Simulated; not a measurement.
**Hf2Cu: properties at the relaxed cell**

Aim: for Hf2Cu, repeat the electronic structure at other levels of theory and relax it again with other functionals.

Program: an electronic-structure code. Level of theory: DFT PBE, scalar-relativistic, plane waves, PAW. These are calculated values, not measurements.

1 further run of the same task is left out (set aside as unsound or not needed).

## 1. The structure to begin with

It takes space group I4/mmm (No. 139, tetragonal). Conventional cell: a = 3.181 Å, b = 3.181 Å, c = 11.187 Å, α = 90.00°, β = 90.00°, γ = 90.00°. Hf (site symmetry 4mm) has 4 Cu at 2.85 Å and 8 Hf at 3.07 to 3.18 Å as nearest neighbours. Cu (site symmetry 4/mmm) has 8 Hf at 2.85 Å and 4 Cu at 3.18 Å as nearest neighbours.

Structure file:

```
CELL_PARAMETERS angstrom
-1.59071 1.59071 5.59348
1.59071 -1.59071 5.59348
1.59071 1.59071 -5.59348
ATOMIC_POSITIONS crystal
Hf 0.34359 0.34359 0.00000
Hf 0.65641 0.65641 0.00000
Cu 0.00000 0.00000 0.00000
```

It is the result of an earlier relaxation at this level (volume 18.87 Å³/atom; gap on the mesh: none (metal)).

## 2. Level of theory: r2SCAN

input.yaml

```yaml
crystal:
  lattice:
    - [-1.5907099667, 1.5907099667, 5.5934810386]
    - [1.5907099667, -1.5907099667, 5.5934810386]
    - [1.5907099667, 1.5907099667, -5.5934810386]
  atoms:
    - { symbol: Hf, position: [0.3435928624, 0.3435928624, 0.0] }
    - { symbol: Hf, position: [0.6564071376, 0.6564071376, 0.0] }
    - { symbol: Cu, position: [0.0, 0.0, 0.0] }
basis:
  ecutwfc: 500
kpoints:
  mp_grid: { grid: [18, 18, 18] }
  band_path:
    path:
      - [[0.0, 0.0, 0.0], [0.0, 0.0, 0.5], [0.25, 0.25, 0.25], [0.0, 0.5, 0.0], [0.0, 0.0, 0.0], [0.5, 0.5, -0.5], [0.27021891, 0.72978109, -0.27021891]]
      - [[-0.27021891, 0.27021891, 0.27021891], [0.0, 0.0, 0.0]]
      - [[0.0, 0.0, 0.5], [-0.04043781, 0.04043781, 0.5]]
      - [[0.5, 0.5, -0.04043781], [0.5, 0.5, -0.5]]
    npoints: 14
hamiltonian:
  xc: r2scan
scf:
  occupations: { method: gaussian, width: 0.1 }
  n_extra_bands: 7
output:
  forces: true
  stress: true
  eigenvalues: true
  populations: true
  dos: { projected: true, de: 0.02, nscf_kmesh: { grid: [27, 27, 27] } }
  bader: true
```

Started as:

```
$ dft run input.yaml --threads 1 --pin off --max-ram 2560MiB --backend cpu --events-out ev --progress --plain --runs-dir out
```

Standard output:

```text
Warning: RAYON_NUM_THREADS=1 ignored (pool sized by the plan → 1); use --threads N
basis.fft_grid_basis auto: the FFT boxes are laid along the combinations [[1, 0, 1], [0, 1, 1], [0, 0, 1]] of the cell's own vectors, 3.181, 3.181 and 6.029 Å long. The dense box has 24×24×45 points. Along the cell's own vectors, as sized, it would have 45×45×45, 3.52 times as many. Of the 16 symmetry operations that the crystal satisfies within crystal.symmetry.tolerance (time reversal apart; of a slab, those that keep its plane) the dense box along the cell's own vectors carries 16, and the one as laid loses 12 of those. basis.fft_grid_basis: typed keeps the cell's own vectors: state it where this run's energies or levels are differenced outside the engine with another run's, or held beside a run that keeps those vectors.
scf.n_extra_bands = 7 over 36 filled bands (N_el = 71.0): the run solves 43 bands
Engine: dft, x86_64-unknown-linux-gnu
Pseudopotentials: kind: paw
Pseudopotential: Hf, paw, valence charge 26, recommended cutoff 500 eV (meta_gga), Hf.paw
Pseudopotential: Cu, paw, valence charge 19, recommended cutoff 500 eV (meta_gga), Cu.paw
Functional definition: r2SCAN
  parameter k0 = 0.174
  parameter k1 = 0.065
  parameter a1 = 4.9479
  exchange = r2scan_x(k0 = k0, k1 = k1, a1 = a1)
  correlation = r2scan_c
Crystal: 3 atoms, lattice volume = 56.614 Å³
Basis set: ecut = 500 eV, 1405 PW (Γ), FFT grids on a1+a3, a2+a3, a3, exchange–correlation on 96×96×180 points (64 copies of the dense FFT grid, shifted against one another)
Bands: 43, of which v1, the nominal top of the filled ones, is band 36 counted from 1 (35 counted from 0)
Symmetry: 16 space group operations
Space group: I4/mmm (ITA 139), of the structure as read, at distance tolerance 3.8e-5 Å
k-points: 480 of 5832
Non-local potential: Hf, projectors of the file, l = 0: 3, l = 1: 2, l = 2: 2, l = 3: 3
Non-local potential: Cu, projectors of the file, l = 0: 3, l = 1: 2, l = 2: 3, l = 3: 1
PAW form: soft (Blöchl's): semilocal exchange-correlation on the pseudo side does not see the compensation charge
PAW frozen core: Hf, regenerated for the run's functional (the file was generated under x = pbe(κ = 0.804, μ = 0.2195149727645171), c = pbe(β = 0.06672455060314922))
PAW frozen core: Cu, regenerated for the run's functional (the file was generated under x = pbe(κ = 0.804, μ = 0.2195149727645171), c = pbe(β = 0.06672455060314922))
PAW one-centre angular grid: Hf, 974 points (default); XC on 160 Gauss nodes
PAW one-centre angular grid: Cu, 590 points (default); XC on 160 Gauss nodes
Initial density: superposition of atomic densities (neutral atoms: chi_scale 0, normalization atom), corrected by the library's trained network
Initial wavefunctions: pseudopotential atomic-orbital guess
Functional: x = r2scan, c = r2scan; τ floored in thin density (d = 2e-4 eV/Å³)
SCF iter   1: F=—  HF=-38097.824416 eV  |F-HF|=—  |Δ(HF+E_count)|=         —  Δρ=2.14e-2  dr2=1.58e-1  dr2_τ=4.12e-2  ethr=1.77e-3  ⟨swp⟩=4.4  Hψ=62110  notcnv=0
preconditioner: auto → Kerker (q_TF=auto, 2.833 Å⁻¹)  [metal: Δε(μ)=0.004 eV  Ē_g=16.605 eV  σ=0.100 eV  W_gap=0.02  n_scr=24 (ndim 8)  ℏωp=37.9 eV  f_vac=0.000  D(μ)=1.51/eV (n_scr^D=10)]
SCF iter   2: F=—  HF=-38097.835314 eV  |F-HF|=—  |Δ(HF+E_count)|=   1.09e-2  Δρ=1.36e-2  dr2=7.21e-2  dr2_τ=2.73e-3  ethr=2.22e-4  ⟨swp⟩=2.0  Hψ=43912  notcnv=0  defer=1217
SCF iter   3: F=—  HF=-38097.820449 eV  |F-HF|=—  |Δ(HF+E_count)|=   1.49e-2  Δρ=7.33e-3  dr2=2.36e-2  dr2_τ=4.69e-4  ethr=1.02e-4  ⟨swp⟩=2.0  Hψ=38748  notcnv=0  defer=1217
SCF iter   4: F=—  HF=-38097.818670 eV  |F-HF|=—  |Δ(HF+E_count)|=   1.78e-3  Δρ=2.75e-3  dr2=5.24e-3  dr2_τ=2.01e-4  ethr=3.32e-5  ⟨swp⟩=1.6  Hψ=24724  notcnv=0  defer=1217
SCF iter   5: F=—  HF=-38097.818708 eV  |F-HF|=—  |Δ(HF+E_count)|=   3.84e-5  Δρ=1.71e-3  dr2=1.82e-3  dr2_τ=2.48e-5  ethr=7.38e-6  ⟨swp⟩=2.0  Hψ=23881  notcnv=0  defer=1217
SCF iter   6: F=—  HF=-38097.818753 eV  |F-HF|=—  |Δ(HF+E_count)|=   4.53e-5  Δρ=4.26e-4  dr2=1.64e-4  dr2_τ=3.87e-6  ethr=2.56e-6  ⟨swp⟩=2.0  Hψ=24231  notcnv=0  defer=1217
SCF iter   7: F=—  HF=-38097.818741 eV  |F-HF|=—  |Δ(HF+E_count)|=   1.29e-5  Δρ=1.97e-4  dr2=1.48e-5  dr2_τ=1.45e-7  ethr=2.31e-7  ⟨swp⟩=2.4  Hψ=35521  notcnv=0  defer=1217
SCF iter   8: F=—  HF=-38097.818748 eV  |F-HF|=—  |Δ(HF+E_count)|=   7.05e-6  Δρ=2.81e-5  dr2=4.91e-7  dr2_τ=6.34e-8  ethr=2.09e-8  ⟨swp⟩=2.0  Hψ=24487  notcnv=0  defer=1217
SCF iter   9: F=—  HF=-38097.818748 eV  |F-HF|=—  |Δ(HF+E_count)|=   2.08e-7  Δρ=8.12e-6  dr2=3.46e-8  dr2_τ=2.70e-9  ethr=1.41e-10  ⟨swp⟩=9.1  Hψ=96247  notcnv=0
SCF iter  10: F=-38097.818748 eV  HF=-38097.818748 eV  |F-HF|=3.06e-9  |Δ(HF+E_count)|=   7.82e-9  Δρ=3.52e-6  dr2=6.63e-9  dr2_τ=3.37e-10  ethr=4.87e-11  ⟨swp⟩=4.4  Hψ=70978  notcnv=0
SCF 1 converged in 10 iterations: F = -38097.818748 eV  dr2 = 6.63e-9
NSCF: frozen V_eff on 130 k-points
NSCF: frozen V_eff on 1470 k-points
SCF converged after 10 iterations
Free energy (F): -38097.818748 eV
Harris-Foulkes:  -38097.818748 eV  (|F-HF|=3.06e-9)
Internal energy: -38097.811109 eV  (E = F + TS)
E sigma→0 (E₀):  -38097.814928 eV
Entropy (-TS):   -0.007639 eV (-2.546 meV/atom)
Fermi energy:    19.043643 eV
--- Per-component energies (eV) ---
  E_band       = -343.549745
  E_kinetic    = 1146.740276
  E_local      = -14215.583896  (includes V_loc(G=0)·N_el)
  E_nonlocal   = -2107.351966
  E_hartree    = 6573.926763
  E_xc         = -650.519123
  E_vxc        = -711.740731  (∫ρ·V_xc dr)
  E_paw        = -15578.137221  (= ΣΔE_a)
  E_vpaw       = 2358.285332  (= ΣTr[D̂ρ^β])
  E_aug_tail   = 0.000136  (compensation charges beyond the density's cutoff)
  E_vtau       = 38.246255  (kinetic-family band-sum trace: ∫τ·v_τ [+ j·A + Jᵃ·Aᵃ] dr)
  E_ewald      = -13267.228013
  E_core_change = 0.341936  (= ΣΔE_core)
  E_smearing   = -0.007639  (= −TS)
  E_closure    = 0.000000  (closes the sum)
  Σ components = -38097.818748   (vs F -38097.818748, Δ=0.00e0)
--- Forces (eV/Å), atoms counted from 1 ---
  atom   1  Hf    -0.00000000     0.00000000     0.04292629
  atom   2  Hf     0.00000000    -0.00000000    -0.04292629
  atom   3  Cu    -0.00000000    -0.00000000     0.00000000
  max |Σ_I F_I| component: 1.04e-17 eV/Å
--- Stress (GPa, compression-positive) ---
       -2.346873       0.000000      -0.000000
        0.000000      -2.346873      -0.000000
        0.000000      -0.000000      -1.978728
  P = ⅓ Tr σ = -2.2242 GPa (-22.242 kbar)
--- Band table (eV; the first three rows and the last of 480) ---
  k-point 0: bands = ["-97.8711", "-53.6970", "-53.6970", "-53.6295", "-44.5607", "-44.4937", "-12.8416", "-12.4389", "-12.4389", "-12.2861", "-12.2322", "-12.2322", "7.0131", "7.0300", "7.0300", "7.0365", "7.0440", "7.0467", "7.0485", "7.0485", "7.0610", "7.0716", "7.0716", "7.0858", "7.0858", "7.0892", "10.8345", "14.9757", "15.0942", "15.1686", "15.8407", "15.8407", "15.9691", "17.4111", "17.9526", "19.8852", "21.6750", "21.6750", "22.0089", "22.6346", "22.6346", "22.9805", "23.7068"]
  k-point 1: bands = ["-97.8711", "-53.6971", "-53.6971", "-53.6295", "-44.5585", "-44.4934", "-12.8366", "-12.4603", "-12.4525", "-12.2729", "-12.2491", "-12.2419", "7.0146", "7.0289", "7.0305", "7.0365", "7.0457", "7.0461", "7.0483", "7.0487", "7.0620", "7.0705", "7.0714", "7.0843", "7.0847", "7.0891", "10.9683", "15.0171", "15.1130", "15.2493", "15.8165", "15.8906", "15.9490", "17.4982", "17.9002", "19.8860", "21.3891", "21.5630", "21.6041", "22.6234", "22.8078", "23.3340", "23.9851"]
  k-point 2: bands = ["-97.8711", "-53.6974", "-53.6974", "-53.6294", "-44.5521", "-44.4926", "-12.8229", "-12.5052", "-12.4916", "-12.2960", "-12.2698", "-12.2511", "7.0189", "7.0272", "7.0320", "7.0362", "7.0452", "7.0477", "7.0478", "7.0493", "7.0646", "7.0686", "7.0707", "7.0800", "7.0817", "7.0883", "11.3589", "15.1322", "15.1698", "15.4053", "15.7570", "15.8863", "16.1052", "17.7307", "17.7535", "19.8669", "20.9417", "21.0609", "21.4330", "22.4764", "22.6195", "23.6991", "24.8455"]
  k-point 479: bands = ["-97.8711", "-53.6970", "-53.6970", "-53.6295", "-44.5577", "-44.4968", "-12.7515", "-12.4452", "-12.4452", "-12.3837", "-12.2257", "-12.2257", "7.0084", "7.0312", "7.0312", "7.0379", "7.0390", "7.0486", "7.0486", "7.0551", "7.0657", "7.0657", "7.0665", "7.0866", "7.0909", "7.0909", "12.2233", "12.8025", "14.8746", "14.9657", "15.8415", "15.8415", "15.9727", "17.7564", "18.2031", "19.7221", "20.7666", "20.7666", "22.4953", "23.6606", "24.8594", "24.8594", "25.0430"]
--- Löwdin populations: 3 sites ---
  site symbol       q [e]
     0     Hf     25.9967
     1     Hf     25.9967
     2     Cu     18.6199
  spilling = 0.005446 (of n_electrons = 71.000000)
--- Bader charges: 3 sites ---
  site symbol  charge [e]  shift [e] shared [e]
     0     Hf      0.7427     0.0000     0.6093
     1     Hf      0.7428     0.0000     0.6093
     2     Cu     -1.2156     0.0000    -1.2187
  maxima off the nuclei: 2, with 0.2700 electrons
  on the straight line to a nucleus their density falls by 4.2e-3 of itself; PAW files or a low cutoff
  can make one that falls by little (a run on other files and one at a higher cutoff tell): if they did, read the shared
  charge, to which what the maxima have on the atom's side is counted
  estimated error of the sums over rays = 4.5e-4 e
```

It took 4.3 min on 1 thread of Intel Xeon Platinum 8488C (Sapphire Rapids), shared host; peak memory 1.8 GiB.

By site:

```tsv
atom	Löwdin electrons
Hf1	26.00
Hf2	26.00
Cu3	18.62
```

The Löwdin counts miss 0.39 of the 71 electrons, which the atomic orbitals do not span, so they are no charges.

From bands.tsv, the levels nearest the Fermi level at the path's corners, in eV from the Fermi level:

```tsv
point	band 32	band 33	band 34	band 35	band 36	band 37	band 38	band 39
Γ	-3.20	-3.08	-1.63	-1.09	0.84	2.63	2.63	2.96
X	-2.68	-2.23	-2.04	-1.10	-0.72	1.26	1.97	4.14
P	-2.62	-2.04	-1.88	-1.88	0.40	0.40	2.42	3.75
N	-3.27	-2.31	-1.70	-0.47	0.12	1.07	1.13	1.72
Γ	-3.20	-3.08	-1.63	-1.09	0.84	2.63	2.63	2.96
M	-3.20	-3.07	-1.29	-0.84	0.68	1.72	1.72	3.45
S	-3.27	-2.11	-2.05	-0.25	0.12	0.46	1.53	1.76
S0	-3.27	-2.11	-2.05	-0.25	0.12	0.46	1.53	1.76
Γ	-3.20	-3.08	-1.63	-1.09	0.84	2.63	2.63	2.96
X	-2.68	-2.23	-2.04	-1.10	-0.72	1.26	1.97	4.14
R	-2.65	-2.13	-2.08	-1.28	-0.76	1.21	2.14	4.10
G	-2.65	-2.13	-2.08	-1.28	-0.76	1.21	2.14	4.10
M	-3.20	-3.07	-1.29	-0.84	0.68	1.72	1.72	3.45
```

States per cell in windows of 1 eV, from dos.tsv and pdos.tsv (zero at the Fermi level):

```
from  to  total  Hf 6s  Hf 5d  Cu 3d
  -8  -7   0.20   0.12   0.00   0.00
  -7  -6   0.38   0.19   0.03   0.00
  -6  -5   0.63   0.27   0.12   0.04
  -5  -4   2.18   0.37   0.59   0.96
  -4  -3   8.42   0.20   0.82   7.27
  -3  -2   2.10   0.24   0.84   0.87
  -2  -1   2.44   0.16   1.72   0.35
  -1   0   2.66   0.09   2.09   0.16
   0   1   2.23   0.13   1.63   0.10
   1   2   2.39   0.06   2.17   0.05
   2   3   3.21   0.10   2.81   0.10
   3   4   1.29   0.11   1.00   0.03
```

The solved bands begin to run out at 4.7 eV, so nothing above is shown.

Below -8 eV lie 52 or so more states.

(Part 1 of 4 ends here.)
